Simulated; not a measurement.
# Cl2H5NSi2: a spread of methods and bases

How do the results and run time of Cl2H5NSi2 respond when the settings are drawn wide?

Method: the settings change from run to run; program: unnamed code, Gaussian basis.

## (1) The molecule

The geometry comes from an earlier relaxation with PBE0-D4 in a triple-zeta def2 set; it is a stationary point, not always the lowest conformer.

SMILES `[SiH3]N[SiH](Cl)Cl`, 10 atoms, charge 0, spin multiplicity 1.

Atoms are counted from 1 here; the program's logs count them from 0.

Bond lengths: Si1–N2 1.736 Å, Si1–H6 1.486 Å, Si1–H7 1.483 Å, Si1–H8 1.486 Å, N2–Si3 1.697 Å, N2–H9 1.012 Å, Si3–Cl4 2.045 Å, Si3–Cl5 2.049 Å, Si3–H10 1.471 Å. Angles: N2–Si1–H6 111.5°, N2–Si1–H7 106.7°, N2–Si1–H8 110.6°, H6–Si1–H7 109.7°, H6–Si1–H8 108.1°, H7–Si1–H8 110.1°, Si1–N2–Si3 128.0°, Si1–N2–H9 116.2°, Si3–N2–H9 115.7°, N2–Si3–Cl4 110.1°, N2–Si3–Cl5 112.6°, N2–Si3–H10 109.5°, Cl4–Si3–Cl5 106.4°, Cl4–Si3–H10 110.0°, Cl5–Si3–H10 108.2°.

## (2) BLYP/def2-mTZVP

This run has the search for lower states set to full.

in.yaml

```yaml
crystal:
  periodic: [false, false, false]
  atoms:
    - {symbol: Si, position_ang: [-0.432643, 1.542715, -0.208233]}
    - {symbol: N, position_ang: [0.595494, 0.163666, 0.025153]}
    - {symbol: Si, position_ang: [0.144941, -1.469159, 0.125151]}
    - {symbol: Cl, position_ang: [1.448910, -2.623765, -0.946914]}
    - {symbol: Cl, position_ang: [0.188259, -2.180232, 2.046223]}
    - {symbol: H, position_ang: [-0.446328, 2.421739, 0.990059]}
    - {symbol: H, position_ang: [-1.797040, 1.019851, -0.460608]}
    - {symbol: H, position_ang: [0.028779, 2.349561, -1.367353]}
    - {symbol: H, position_ang: [1.573581, 0.359590, 0.195084]}
    - {symbol: H, position_ang: [-1.220850, -1.635068, -0.395762]}
basis:
  gaussian: {orbitals: def2-mTZVP}
hamiltonian: {xc: {name: BLYP}}
scf: {lower_state_search: full}
```

The run is started by

```sh
dft run in.yaml --threads 4 --pin off --events-out ev --progress --plain --max-ram 10444MiB
```

The program printed:

```text
Functional definition: BLYP
  name "BLYP"
  cite "Becke, Phys. Rev. A 38, 3098 (1988) doi:10.1103/PhysRevA.38.3098"
  cite "Lee, Yang & Parr, Phys. Rev. B 37, 785 (1988) doi:10.1103/PhysRevB.37.785"
  parameter beta = 0.0042
  parameter a = 0.04918
  parameter b = 0.132
  parameter c = 0.2533
  parameter d = 0.349
  exchange = b88_x(beta = beta)
  correlation = lyp_c(a = a, b = b, c = c, d = d)
1244 factors; their error is unknown
mean field evaluation 1: about -42364.8069 eV, gradient 7.7e1 eV
mean field evaluation 2: about -42321.6046 eV, gradient 1.4e2 eV
mean field evaluation 4: about -42375.6447 eV, gradient 1.1e1 eV
mean field evaluation 8: about -42375.9228 eV, gradient 2.1e-1 eV
mean field evaluation 16: about -42375.8984 eV, gradient 1.5e-4 eV
mean field -42375.89841586 eV, -1557.2855433672 hartree, gradient 5.5e-5 eV, S^2 0.000000; 0 other end points of the search recorded, 0 dependent functions left out
reference -42375.89883135 eV, -1557.2855586364 hartree; 37, 37 occupied and 85, 85 virtual orbitals, 1244 factors
Total energy: -42375.89883135 eV, -1557.2855586364 hartree
```

Run time: 1.3 s. Hardware: 4 threads of Arm Neoverse V1, shared host.

## (3) wB97/aug-cc-pVDZ

Options: charge -1, multiplicity 2, density fitting with def2-universal-jkfit.

Changes to in.yaml since step 2:

```diff
@@ -14,4 +14,6 @@
 basis:
-  gaussian: {orbitals: def2-mTZVP}
-hamiltonian: {xc: {name: BLYP}}
-scf: {lower_state_search: full}
+  gaussian: {orbitals: aug-cc-pVDZ, fitting: {mean_field: def2-universal-jkfit}}
+total_charge: -1
+magnetization: {spin_polarized: true, initial_magnetization: 1}
+hamiltonian: {xc: {name: wB97}}
+output: {forces: true}
```

Launched as before.

The program printed:

```text
Functional definition: wB97
  name "wB97"
  cite "Chai & Head-Gordon, J. Chem. Phys. 128, 084106 (2008) doi:10.1063/1.2834918"
  cite "Becke, J. Chem. Phys. 107, 8554 (1997) doi:10.1063/1.475007"
  parameter omega = 0.4/bohr
  parameter cx1 = 1.13116
  parameter cx2 = -2.74915
  parameter cx3 = 12.0900
  parameter cx4 = -5.71642
  parameter css1 = -2.55352
  parameter css2 = 11.8926
  parameter css3 = -26.9452
  parameter css4 = 17.0927
  parameter cos1 = 3.99051
  parameter cos2 = -17.0066
  parameter cos3 = 1.07292
  parameter cos4 = 8.88211
  # The coefficients of nought are those of the uniform gas.
  exchange = spin_sum(e_x_unif_sr(omega)*poly(b97_u_x, 1, cx1, cx2, cx3, cx4)) + exact_x_lr(omega)
  correlation = spin_sum(e_c_pw_same_spin*poly(b97_u_same, 1, css1, css2, css3, css4))
      + integral(e_c_pw_opposite_spin*poly(b97_u_opposite, 1, cos1, cos2, cos3, cos4))
679 factors; integrals over basis functions are off by at most 3.3e-1 eV
679 factors; integrals over basis functions are off by at most 1.7e-3 eV
mean field evaluation 1: about -42370.0988 eV, gradient 2.9e1 eV
mean field evaluation 2: about -42370.7124 eV, gradient 2.8e1 eV
mean field evaluation 4: about -42374.2504 eV, gradient 1.7e0 eV
mean field evaluation 8: about -42374.4891 eV, gradient 5.9e-1 eV
mean field evaluation 16: about -42374.6885 eV, gradient 1.0e-4 eV
mean field evaluation 32: about -42374.2373 eV, gradient 2.4e0 eV
mean field -42374.68853361 eV, -1557.2410810145 hartree, gradient 3.8e-6 eV, S^2 0.750476; 6 other end points of the search recorded, 0 dependent functions left out
the calculation of the forces begins
reference -42374.68852906 eV, -1557.2410808473 hartree; 38, 37 occupied and 138, 139 virtual orbitals, 679 factors
Total energy: -42374.68852906 eV, -1557.2410808473 hartree
Atom 0 at    -0.432643     1.542715    -0.208233 Å, force     0.053478     0.829755    -0.015196 eV/Å
Atom 1 at     0.595494     0.163666     0.025153 Å, force    -0.026769    -0.500104    -0.049711 eV/Å
Atom 2 at     0.144941    -1.469159     0.125151 Å, force    -0.156506     0.510831    -0.200574 eV/Å
Atom 3 at     1.448910    -2.623765    -0.946914 Å, force     0.304782    -0.493782    -0.310222 eV/Å
Atom 4 at     0.188259    -2.180232     2.046223 Å, force    -0.056978    -0.377832     0.613214 eV/Å
Atom 5 at    -0.446328     2.421739     0.990059 Å, force    -0.105995     0.078824     0.139926 eV/Å
Atom 6 at    -1.797040     1.019851    -0.460608 Å, force    -0.277761    -0.183791    -0.044676 eV/Å
Atom 7 at     0.028779     2.349561    -1.367353 Å, force    -0.049927     0.066968    -0.170227 eV/Å
Atom 8 at     1.573581     0.359590     0.195084 Å, force     0.532466     0.242614     0.094222 eV/Å
Atom 9 at    -1.220850    -1.635068    -0.395762 Å, force    -0.216789    -0.173483    -0.056757 eV/Å
Dipole moment:    -2.048386    -2.273683    -0.210079 e Å
```

Run time: 75 s. Hardware: 4 threads of Arm Neoverse V1, shared host; peak memory 0.87 GiB.

Largest force 0.832 eV/Å, ⟨S²⟩ 0.750.

## (4) r2SCANh/pcseg-2

Options: unrestricted orbitals, atoms shaken by 0.08 Å.

in.yaml

```yaml
crystal:
  periodic: [false, false, false]
  atoms:
    - {symbol: Si, position_ang: [-0.569298, 1.512717, -0.073660]}
    - {symbol: N, position_ang: [0.618151, 0.069486, 0.031619]}
    - {symbol: Si, position_ang: [0.233459, -1.465588, 0.097697]}
    - {symbol: Cl, position_ang: [1.524912, -2.651963, -0.930463]}
    - {symbol: Cl, position_ang: [0.151936, -2.210397, 2.118050]}
    - {symbol: H, position_ang: [-0.437239, 2.377820, 1.044317]}
    - {symbol: H, position_ang: [-1.907995, 1.096732, -0.382784]}
    - {symbol: H, position_ang: [-0.096280, 2.481502, -1.442131]}
    - {symbol: H, position_ang: [1.560652, 0.393854, 0.156886]}
    - {symbol: H, position_ang: [-1.304207, -1.703563, -0.299842]}
basis:
  gaussian: {orbitals: pcseg-2}
magnetization: {spin_polarized: true, initial_magnetization: 0}
hamiltonian: {xc: {name: r2SCANh}}
output: {forces: true}
```

The command is unchanged.

The program printed:

```text
Functional definition: r2SCANh
  name "r2SCANh"
  cite "Bursch, Neugebauer, Ehlert & Grimme, J. Chem. Phys. 156, 134105 (2022) doi:10.1063/5.0086040"
  cite "Furness, Kaplan, Ning, Perdew & Sun, J. Phys. Chem. Lett. 11, 8208 (2020) doi:10.1021/acs.jpclett.0c02405"
  cite "Furness, Kaplan, Ning, Perdew & Sun, J. Phys. Chem. Lett. 11, 9248 (2020) doi:10.1021/acs.jpclett.0c03077"
  parent r2scan
  parameter a = 0.1
  parameter k0 = 0.174
  parameter k1 = 0.065
  parameter a1 = 4.9479
  exchange = (1 - a)*r2scan_x(k0 = k0, k1 = k1, a1 = a1) + a*exact_x
  correlation = r2scan_c
1468 factors; their error is unknown
mean field evaluation 1: about -42366.1127 eV, gradient 4.5e1 eV
mean field evaluation 2: about -42349.1402 eV, gradient 7.0e1 eV
mean field evaluation 4: about -42373.4906 eV, gradient 3.8e0 eV
mean field evaluation 8: about -42373.5528 eV, gradient 5.7e-2 eV
mean field evaluation 16: about -42373.5933 eV, gradient 4.1e-5 eV
mean field -42373.59325166 eV, -1557.2008301455 hartree, gradient 1.8e-5 eV, S^2 0.000000; 0 other end points of the search recorded, 0 dependent functions left out
the calculation of the forces begins
reference -42373.59327083 eV, -1557.2008308499 hartree; 37, 37 occupied and 199, 199 virtual orbitals, 1468 factors
Total energy: -42373.59327083 eV, -1557.2008308499 hartree
Atom 0 at    -0.569298     1.512717    -0.073660 Å, force     2.850728    -0.114369    -3.261416 eV/Å
Atom 1 at     0.618151     0.069486     0.031619 Å, force    -0.904287     5.437476    -0.354289 eV/Å
Atom 2 at     0.233459    -1.465588     0.097697 Å, force    -3.135258    -4.434365     1.252984 eV/Å
Atom 3 at     1.524912    -2.651963    -0.930463 Å, force    -0.009166     0.000340     0.007198 eV/Å
Atom 4 at     0.151936    -2.210397     2.118050 Å, force     0.276226     0.354409    -1.088811 eV/Å
Atom 5 at    -0.437239     2.377820     1.044317 Å, force     0.030782     0.468661     1.056755 eV/Å
Atom 6 at    -1.907995     1.096732    -0.382784 Å, force    -0.635836    -0.500488     0.128613 eV/Å
Atom 7 at    -0.096280     2.481502    -1.442131 Å, force    -0.632865    -1.555040     2.130290 eV/Å
Atom 8 at     1.560652     0.393854     0.156886 Å, force     0.215941    -0.020907    -0.002593 eV/Å
Atom 9 at    -1.304207    -1.703563    -0.299842 Å, force     1.943734     0.364283     0.131268 eV/Å
Dipole moment:    -0.040412     0.630396    -0.168963 e Å
```

It took 13 s on 4 threads of Arm Neoverse V1, shared host; peak memory 0.99 GiB.

Largest force 5.573 eV/Å, dipole 3.14 D, ⟨S²⟩ 0.000.

## (5) HSE06/cc-pVTZ

Options: atoms shaken by 0.15 Å, the search for lower states set to light.

in.yaml

```yaml
crystal:
  periodic: [false, false, false]
  atoms:
    - {symbol: Si, position_ang: [-0.540873, 1.720810, -0.257425]}
    - {symbol: N, position_ang: [0.727088, -0.092283, 0.227933]}
    - {symbol: Si, position_ang: [0.130676, -1.456465, -0.053551]}
    - {symbol: Cl, position_ang: [1.458244, -2.871981, -0.915899]}
    - {symbol: Cl, position_ang: [0.116380, -2.026940, 1.844140]}
    - {symbol: H, position_ang: [-0.486373, 2.489917, 0.995287]}
    - {symbol: H, position_ang: [-1.791364, 1.095826, -0.472020]}
    - {symbol: H, position_ang: [0.321021, 2.099658, -1.246539]}
    - {symbol: H, position_ang: [1.689438, 0.301363, 0.191532]}
    - {symbol: H, position_ang: [-1.321734, -1.564928, -0.377723]}
basis:
  gaussian: {orbitals: cc-pVTZ}
hamiltonian: {xc: {name: HSE06}}
scf: {lower_state_search: light}
output: {forces: true}
```

The command is unchanged.

The program printed:

```text
Functional definition: HSE06
  name "HSE06"
  cite "Heyd, Scuseria & Ernzerhof, J. Chem. Phys. 118, 8207 (2003) doi:10.1063/1.1564060"
  cite "Krukau, Vydrov, Izmaylov & Scuseria, J. Chem. Phys. 125, 224106 (2006) doi:10.1063/1.2404663"
  cite "Heyd & Scuseria, J. Chem. Phys. 120, 7274 (2004) doi:10.1063/1.1668634"
  cite "Ernzerhof & Perdew, J. Chem. Phys. 109, 3313 (1998) doi:10.1063/1.476928"
  cite "Perdew, Burke & Ernzerhof, Phys. Rev. Lett. 77, 3865 (1996) doi:10.1103/PhysRevLett.77.3865"
  parent pbe
  parameter a = 0.25
  parameter omega = 0.11/bohr
  # The whole range is PBE's own exchange, as in plane waves. The composition of these papers is wPBEh.
  exchange = pbe_x - a*pbe_x_sr(omega) + a*exact_x_sr(omega)
  correlation = pbe_c
1644 factors; their error is unknown
118 factors; integrals over basis functions are off by at most 6.9e-7 eV
mean field evaluation 1: about -42348.8498 eV, gradient 6.7e1 eV
mean field evaluation 2: about -42290.2053 eV, gradient 1.4e2 eV
mean field evaluation 4: about -42357.3556 eV, gradient 9.2e0 eV
mean field evaluation 8: about -42357.5554 eV, gradient 1.9e-1 eV
mean field evaluation 16: about -42357.7670 eV, gradient 1.6e-4 eV
mean field -42357.76701575 eV, -1556.6192267031 hartree, gradient 5.1e-5 eV, S^2 0.000000; 0 other end points of the search recorded, 0 dependent functions left out
the calculation of the forces begins
reference -42357.76706352 eV, -1556.6192284586 hartree; 37, 37 occupied and 199, 199 virtual orbitals, 1644 factors
Total energy: -42357.76706352 eV, -1556.6192284586 hartree
Atom 0 at    -0.540873     1.720810    -0.257425 Å, force     2.049563    -3.683231     3.229065 eV/Å
Atom 1 at     0.727088    -0.092283     0.227933 Å, force     2.415308    11.656751    -1.148197 eV/Å
Atom 2 at     0.130676    -1.456465    -0.053551 Å, force    -2.090342    -6.849713    -1.165355 eV/Å
Atom 3 at     1.458244    -2.871981    -0.915899 Å, force    -0.695324     0.543792    -0.266563 eV/Å
Atom 4 at     0.116380    -2.026940     1.844140 Å, force    -0.557397    -2.077362     2.826719 eV/Å
Atom 5 at    -0.486373     2.489917     0.995287 Å, force    -0.050733     0.269626    -0.001207 eV/Å
Atom 6 at    -1.791364     1.095826    -0.472020 Å, force    -1.249013    -0.315004    -0.552812 eV/Å
Atom 7 at     0.321021     2.099658    -1.246539 Å, force     1.152156     1.241231    -2.191594 eV/Å
Atom 8 at     1.689438     0.301363     0.191532 Å, force    -1.320594    -0.841865     0.001324 eV/Å
Atom 9 at    -1.321734    -1.564928    -0.377723 Å, force     0.346375     0.055776    -0.731380 eV/Å
Dipole moment:    -0.318085     1.290286    -0.412916 e Å
```

It took 6 s on 4 threads of Arm Neoverse V1, shared host; peak memory 0.86 GiB.

Largest force 11.960 eV/Å, dipole 6.68 D.

(Continued in part 2 of 2.)
